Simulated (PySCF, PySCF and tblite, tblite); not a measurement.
# C₁₂H₉F: conformers and averaged spectra

Aim: find the conformers of C₁₂H₉F (`Fc1cccc(-c2ccccc2)c1`), weigh them, and average their properties.

Computed with tblite 0.8.0 (tight binding) and PySCF 2.14.0 (DFT, with response routines of our own); each step states its level. Atoms count from 0 throughout.

## (1) The starting structure

22 atoms, charge 0, multiplicity 1; geometry from: MMFF94s geometry.

Bonds of the start (Å): C10–C11 1.40, C10–H19 1.09, C11–H20 1.09, C12–H21 1.09, C1–C12 1.39, C1–C2 1.39, C2–C3 1.38, C2–H13 1.09, C3–C4 1.40, C3–H14 1.10, C4–C5 1.41, C4–H15 1.09, C5–C12 1.39, C5–C6 1.48, C6–C11 1.40, C6–C7 1.41, C7–C8 1.40, C7–H16 1.09, C8–C9 1.39, C8–H17 1.08, C9–C10 1.40, C9–H18 1.09, F0–C1 1.33.

## (2) GFN2-xTB relaxation, conformer 1

The job: settings as JSON, then the geometry in Å.

```
{"job": {"xc": "GFN2-xTB", "basis": "xTB", "kind": "relax"}, "charge": 0, "multiplicity": 1}
F     -3.545300    -0.861000    -2.130300
C     -2.869900    -0.412600    -1.078100
C     -3.542700     0.051300     0.045900
C     -2.835500     0.518500     1.136100
C     -1.437100     0.487400     1.130300
C     -0.735500     0.012400    -0.000700
C      0.742300    -0.004200    -0.019800
C      1.476400    -0.619700     1.019000
C      2.872600    -0.648200     0.999100
C      3.556900    -0.048000    -0.046400
C      2.856000     0.568800    -1.084200
C      1.457800     0.586100    -1.063200
C     -1.478600    -0.440100    -1.088600
H     -4.632700     0.063400     0.038300
H     -3.362100     0.895100     2.021800
H     -0.895100     0.862600     2.002100
H      0.950200    -1.105400     1.841500
H      3.411000    -1.136600     1.803200
H      4.647200    -0.059300    -0.058600
H      3.402100     1.042200    -1.895500
H      0.931100     1.093700    -1.872000
H     -0.979700    -0.827000    -1.983000
```

Run with:

```sh
> OMP_NUM_THREADS=1 python ens_run.py task.json out
```

This one command runs the whole study; its stages follow in the order run.

Log:

```text
step      E/eV     max force
  0    -952.21387    1.549
  1    -952.26650    0.585
  2    -952.28248    0.336
  3    -952.29620    0.241
  4    -952.30051    0.145
  5    -952.30255    0.099
  6    -952.30416    0.106
  7    -952.30669    0.178
  8    -952.30956    0.178
  9    -952.31194    0.110
 10    -952.31328    0.080
 11    -952.31399    0.078
 12    -952.31439    0.043
 13    -952.31459    0.026
 14    -952.31459    0.026
 15    -952.31465    0.019
 16    -952.31478    0.019
 17    -952.31483    0.017
 18    -952.31496    0.020
 19    -952.31505    0.027
 20    -952.31517    0.032
 21    -952.31532    0.028
 22    -952.31552    0.034
 23    -952.31582    0.045
 24    -952.31630    0.062
 25    -952.31701    0.086
 26    -952.31790    0.090
 27    -952.31887    0.095
 28    -952.31984    0.075
 29    -952.32080    0.069
 30    -952.32168    0.064
 31    -952.32234    0.051
 32    -952.32281    0.050
 33    -952.32325    0.044
 34    -952.32371    0.047
 35    -952.32410    0.043
 36    -952.32439    0.035
 37    -952.32465    0.031
 38    -952.32492    0.035
 39    -952.32517    0.035
 40    -952.32535    0.030
 41    -952.32550    0.027
 42    -952.32564    0.025
 43    -952.32577    0.019
 44    -952.32585    0.017
 45    -952.32589    0.013
 46    -952.32591    0.012
 47    -952.32594    0.010
 48    -952.32596    0.008
 49    -952.32597    0.007
 50    -952.32598    0.007
 51    -952.32598    0.004
 52    -952.32599    0.004
```

Hardware: 1 thread of Intel Xeon Platinum 8488C, shared host.

The energy fell by 0.112 eV, and the atoms moved 0.15 Å (root mean square).

## (3) Shieldings, conformer 1: KT2/6-31G*

The job: settings as JSON, then the geometry in Å.

```
{"job": {"xc": "KT2", "basis": "6-31G*", "kind": "nmr", "pop": true}, "charge": 0, "multiplicity": 1}
F     -3.522674    -0.653618    -2.197634
C     -2.830888    -0.307749    -1.089402
C     -3.527968     0.055611     0.048141
C     -2.803639     0.401411     1.176193
C     -1.421175     0.378538     1.157500
C     -0.728056     0.013246     0.004841
C      0.742700    -0.007295    -0.014196
C      1.458112    -0.515105     1.067698
C      2.840357    -0.536190     1.049210
C      3.529676    -0.044561    -0.046697
C      2.828133     0.465655    -1.126268
C      1.445715     0.481537    -1.112803
C     -1.451324    -0.332132    -1.133678
H     -4.606138     0.063872     0.040340
H     -3.324938     0.691629     2.075942
H     -0.868335     0.665682     2.039257
H      0.924771    -0.915490     1.917543
H      3.382365    -0.939070     1.892473
H      4.609480    -0.059244    -0.059402
H      3.360955     0.854076    -1.982001
H      0.904184     0.896153    -1.950538
H     -0.951726    -0.637570    -2.039742
```

Log:

```text
coarse grid: 19704 points
cycle   1  E = -572.2967708412  dE =  2.107e+00  |g| = 7.664e-01  |ddm| = 5.007e+00
cycle   2  E = -572.1626464351  dE =  1.341e-01  |g| = 1.141e+00  |ddm| = 2.124e+00
cycle   3  E = -572.4219304837  dE = -2.593e-01  |g| = 2.115e-01  |ddm| = 1.394e+00
cycle   4  E = -572.4326678198  dE = -1.074e-02  |g| = 5.552e-02  |ddm| = 2.905e-01
cycle   5  E = -572.4333461377  dE = -6.783e-04  |g| = 2.964e-02  |ddm| = 9.766e-02
cycle   6  E = -572.4335855030  dE = -2.394e-04  |g| = 6.660e-03  |ddm| = 4.278e-02
cycle   7  E = -572.4335941311  dE = -8.628e-06  |g| = 3.682e-03  |ddm| = 1.128e-02
cycle   8  E = -572.4335979496  dE = -3.818e-06  |g| = 6.545e-04  |ddm| = 4.599e-03
final grid: 194448 points
cycle   9  E = -572.2171096055  dE = -2.127e-04  |g| = 1.721e-02  |ddm| = 8.355e-02
cycle  10  E = -572.2169668179  dE =  1.428e-04  |g| = 3.212e-02  |ddm| = 5.306e-02
cycle  11  E = -572.2171677273  dE = -2.009e-04  |g| = 3.983e-03  |ddm| = 3.753e-02
cycle  12  E = -572.2171715371  dE = -3.810e-06  |g| = 1.550e-03  |ddm| = 6.042e-03
cycle  13  E = -572.2171721960  dE = -6.589e-07  |g| = 3.494e-04  |ddm| = 2.129e-03
cycle  14  E = -572.2171722308  dE = -3.483e-08  |g| = 7.536e-05  |ddm| = 5.359e-04
cycle  15  E = -572.2171722321  dE = -1.276e-09  |g| = 3.827e-05  |ddm| = 1.316e-04
cycle  16  E = -572.2171722325  dE = -3.758e-10  |g| = 1.384e-05  |ddm| = 5.487e-05
converged SCF energy = -572.2171722325

GIAO shielding tensors (ppm)
atom      isotropic    diamagn.    paramagn.     s11        s22        s33       span
  0 F      284.294     471.362    -187.068    205.921    296.025    350.937    145.016
  1 C       45.357     252.707    -207.350    -17.749     54.512     99.309    117.058
  2 C       94.621     258.402    -163.781     26.305     80.986    176.571    150.267
  3 C       80.611     258.039    -177.429     -3.920     67.237    178.515    182.434
  4 C       87.364     264.410    -177.046      7.604     78.155    176.333    168.729
  5 C       65.919     256.452    -190.534     -1.034     29.139    169.651    170.684
  6 C       68.984     255.517    -186.533     -2.201     34.263    174.889    177.090
  7 C       82.700     263.950    -181.250      0.172     73.054    174.873    174.701
  8 C       81.801     256.793    -174.992     -5.602     69.443    181.563    187.165
  9 C       83.249     255.168    -171.919     -5.050     70.929    183.867    188.917
 10 C       81.692     256.754    -175.062     -5.797     69.306    181.566    187.363
 11 C       82.700     263.953    -181.253      0.113     72.936    175.050    174.937
 12 C       93.621     265.940    -172.318     29.121     83.628    168.116    138.996
 13 H       25.730      25.725       0.004     22.320     26.759     28.109      5.788
 14 H       25.172      28.383      -3.211     21.349     26.473     27.693      6.344
 15 H       25.424      35.329      -9.905     20.797     25.305     30.170      9.373
 16 H       25.110      35.193     -10.083     20.448     24.667     30.216      9.768
 17 H       25.140      28.472      -3.331     21.412     26.092     27.917      6.505
 18 H       25.230      25.896      -0.666     21.788     26.340     27.563      5.775
 19 H       25.130      28.438      -3.308     21.396     26.050     27.944      6.548
 20 H       25.112      35.141     -10.029     20.406     24.604     30.325      9.920
 21 H       25.589      35.217      -9.627     20.988     25.208     30.572      9.585
```

Run time: 79 s. Hardware: 1 thread of Intel Xeon Platinum 8488C, shared host; peak memory 0.8 GiB.

Key values: HOMO -5.54 eV, LUMO -1.45 eV; dipole 1.36 D.

## (4) Single-point energy, conformer 1: B3LYP/def2-SVP

Changed since step 3:

```diff
@@ -1,2 +1,2 @@
-{"job": {"xc": "KT2", "basis": "6-31G*", "kind": "nmr", "pop": true}, "charge": 0, "multiplicity": 1}
+{"job": {"xc": "B3LYP", "basis": "def2-SVP", "kind": "sp"}, "charge": 0, "multiplicity": 1}
 F     -3.522674    -0.653618    -2.197634
```

Log:

```text
coarse grid: 19704 points
cycle   1  E = -561.9401707682  dE =  2.297e+00  |g| = 6.111e-01  |ddm| = 6.648e+00
cycle   2  E = -561.9013186302  dE =  3.885e-02  |g| = 7.788e-01  |ddm| = 1.766e+00
cycle   3  E = -562.0233650247  dE = -1.220e-01  |g| = 1.210e-01  |ddm| = 8.947e-01
cycle   4  E = -562.0267105998  dE = -3.346e-03  |g| = 4.477e-02  |ddm| = 1.903e-01
cycle   5  E = -562.0271889651  dE = -4.784e-04  |g| = 1.713e-02  |ddm| = 7.333e-02
cycle   6  E = -562.0272636224  dE = -7.466e-05  |g| = 4.397e-03  |ddm| = 2.764e-02
cycle   7  E = -562.0272681094  dE = -4.487e-06  |g| = 1.686e-03  |ddm| = 7.435e-03
final grid: 194448 points
cycle   8  E = -562.1334746699  dE = -5.416e-05  |g| = 7.836e-03  |ddm| = 7.498e-02
cycle   9  E = -562.1334571244  dE =  1.755e-05  |g| = 1.173e-02  |ddm| = 2.525e-02
cycle  10  E = -562.1334891369  dE = -3.201e-05  |g| = 2.025e-03  |ddm| = 1.609e-02
cycle  11  E = -562.1334902317  dE = -1.095e-06  |g| = 4.280e-04  |ddm| = 2.877e-03
cycle  12  E = -562.1334902713  dE = -3.965e-08  |g| = 1.579e-04  |ddm| = 6.689e-04
cycle  13  E = -562.1334902770  dE = -5.687e-09  |g| = 3.599e-05  |ddm| = 2.444e-04
cycle  14  E = -562.1334902773  dE = -2.733e-10  |g| = 1.892e-05  |ddm| = 6.903e-05
converged SCF energy = -562.1334902773
```

Wall time 28 s (1 thread of Intel Xeon Platinum 8488C, shared host); peak memory 0.92 GiB.

Key values: HOMO -6.50 eV, LUMO -1.07 eV; dipole 1.58 D.

## (5) The ensemble: properties at KT2/6-31G*

The job: settings as JSON, then the geometry in Å.

```
{"job": {"study": "conf", "smiles": "Fc1cccc(-c2ccccc2)c1", "search": {"seed": 726, "n_embed": 60, "ff_keep": 14, "window": 3.0, "nmax": 10, "temps": [250, 273.15, 298.15, 323.15, 373.15], "t_ref": 298.15, "order": 0.002}, "level": {"nmr": {"xc": "KT2", "basis": "6-31G*"}, "sp": {"xc": "B3LYP", "basis": "def2-SVP"}}, "kind": "conf"}, "charge": 0, "multiplicity": 1}
F     -3.522674    -0.653618    -2.197634
C     -2.830888    -0.307749    -1.089402
C     -3.527968     0.055611     0.048141
C     -2.803639     0.401411     1.176193
C     -1.421175     0.378538     1.157500
C     -0.728056     0.013246     0.004841
C      0.742700    -0.007295    -0.014196
C      1.458112    -0.515105     1.067698
C      2.840357    -0.536190     1.049210
C      3.529676    -0.044561    -0.046697
C      2.828133     0.465655    -1.126268
C      1.445715     0.481537    -1.112803
C     -1.451324    -0.332132    -1.133678
H     -4.606138     0.063872     0.040340
H     -3.324938     0.691629     2.075942
H     -0.868335     0.665682     2.039257
H      0.924771    -0.915490     1.917543
H      3.382365    -0.939070     1.892473
H      4.609480    -0.059244    -0.059402
H      3.360955     0.854076    -1.982001
H      0.904184     0.896153    -1.950538
H     -0.951726    -0.637570    -2.039742
```

Log:

```text
conformer  sym    E(xTB)   E(DFT)   G(298.15 K)  weight  dipole/D
    1     C1      0.000    0.000    0.000   1.0000    1.577

mean shielding (ppm) by class
class atoms           250 K   273.15 K   298.15 K   323.15 K   373.15 K
  0 F  0            284.294    284.294    284.294    284.294    284.294
  1 C  1             45.357     45.357     45.357     45.357     45.357
  2 C  2             94.621     94.621     94.621     94.621     94.621
  3 C  3             80.611     80.611     80.611     80.611     80.611
  4 C  4             87.364     87.364     87.364     87.364     87.364
  5 C  5             65.919     65.919     65.919     65.919     65.919
  6 C  6             68.984     68.984     68.984     68.984     68.984
  7 C  7,11            82.7       82.7       82.7       82.7       82.7
  8 C  8,10          81.746     81.746     81.746     81.746     81.746
  9 C  9             83.249     83.249     83.249     83.249     83.249
 10 C  12            93.621     93.621     93.621     93.621     93.621
 11 H  13             25.73      25.73      25.73      25.73      25.73
 12 H  14            25.172     25.172     25.172     25.172     25.172
 13 H  15            25.424     25.424     25.424     25.424     25.424
 14 H  16,20         25.111     25.111     25.111     25.111     25.111
 15 H  17,19         25.135     25.135     25.135     25.135     25.135
 16 H  18             25.23      25.23      25.23      25.23      25.23
 17 H  21            25.589     25.589     25.589     25.589     25.589
```

Hardware: 1 thread of Intel Xeon Platinum 8488C, shared host.

The search (ETKDG and KDG, MMFF94s, GFN2-xTB) embedded 60 structures, kept 1 distinct ones after the force field and 1 after xTB; 1 was carried on (window 3.0 kcal/mol at the search's own energies). Energies: B3LYP/def2-SVP with D3(BJ).

Conformer by conformer (298 K):

| no. | group | mirror pair | ΔE xTB | ΔE DFT | ΔG | weight (%) | μ (D) | C4–C5–C6–C7 (°) | A, B, C (GHz) |
| --- | --- | --- | --- | --- | --- | --- | --- | --- | --- |
| 1 | C1 | yes | 0.00 | 0.00 | 0.00 | 100.0 | 1.58 | 42 | 2.07, 0.45, 0.38 |

Energies in kcal/mol. ΔG holds xTB vibrations and rotation, symmetry numbers and mirror pairs.

Shifts against references run at the same level (¹⁹F CFCl3 152.0, ¹H TMS 32.38, ¹³C TMS 194.6 ppm of shielding), by class of atoms, at 298 K:

| atoms | environment | average | measured |
| --- | --- | --- | --- |
| C1 | aromatic carbon bearing fluorine | 149.3 | – |
| C5 | substituted aromatic carbon | 128.7 | – |
| C6 | substituted aromatic carbon | 125.7 | – |
| C3 | aromatic CH | 114.0 | – |
| C8, C10 | aromatic CH | 112.9 | – |
| C7, C11 | aromatic CH | 111.9 | – |
| C9 | aromatic CH | 111.4 | – |
| C4 | aromatic CH | 107.3 | – |
| C12 | aromatic CH | 101.0 | – |
| C2 | aromatic CH | 100.0 | – |
| H16, H20 | hydrogen on an aromatic CH | 7.27 | – |
| H17, H19 | hydrogen on an aromatic CH | 7.25 | – |
| H14 | hydrogen on an aromatic CH | 7.21 | – |
| H18 | hydrogen on an aromatic CH | 7.15 | – |
| H15 | hydrogen on an aromatic CH | 6.96 | – |
| H21 | hydrogen on an aromatic CH | 6.80 | – |
| H13 | hydrogen on an aromatic CH | 6.65 | – |
| F0 | aryl fluorine | -132.3 | -113.2 |

Measured: G. Saielli, R. Bini, A. Bagno, Computational 19F NMR. 2. Organic compounds, RSC Adv. 2014, ESI (exp. from Berger-Braun-Kalinowski 1994 and Everett 1995).

Effective distances for nuclear Overhauser effects, ⟨r⁻⁶⟩^(−1/6) over all pairs of two classes (Å): H14···H15 2.46; H17···H18 2.47; H13···H14 2.49; H15···H16 2.68; H16···H21 2.69; H16···H17 2.75.

## (6) Results

| quantity | value |
| --- | --- |
| conformers | 1; the first in weight is no. 1 (C1), 100 % at 298 K |
| root-mean-square dipole | 1.58 D |
| averaged ¹³C shifts (KT2/6-31G*) | 149.3, 128.7, 125.7, 114.0, 112.9, 111.9, 111.4, 107.3, 101.0, 100.0 ppm |
| averaged ¹H shifts (KT2/6-31G*) | 7.27, 7.25, 7.21, 7.15, 6.96, 6.80, 6.65 ppm |
| averaged ¹⁹F shifts (KT2/6-31G*) | -132.3 ppm |

The search found one conformer in the window, so the averages are its own values. Against 1 measured ¹⁹F shift the average misses by 19.1 ppm. Vibration and solvent are missing from the shifts, so part of that gap is not the functional's.
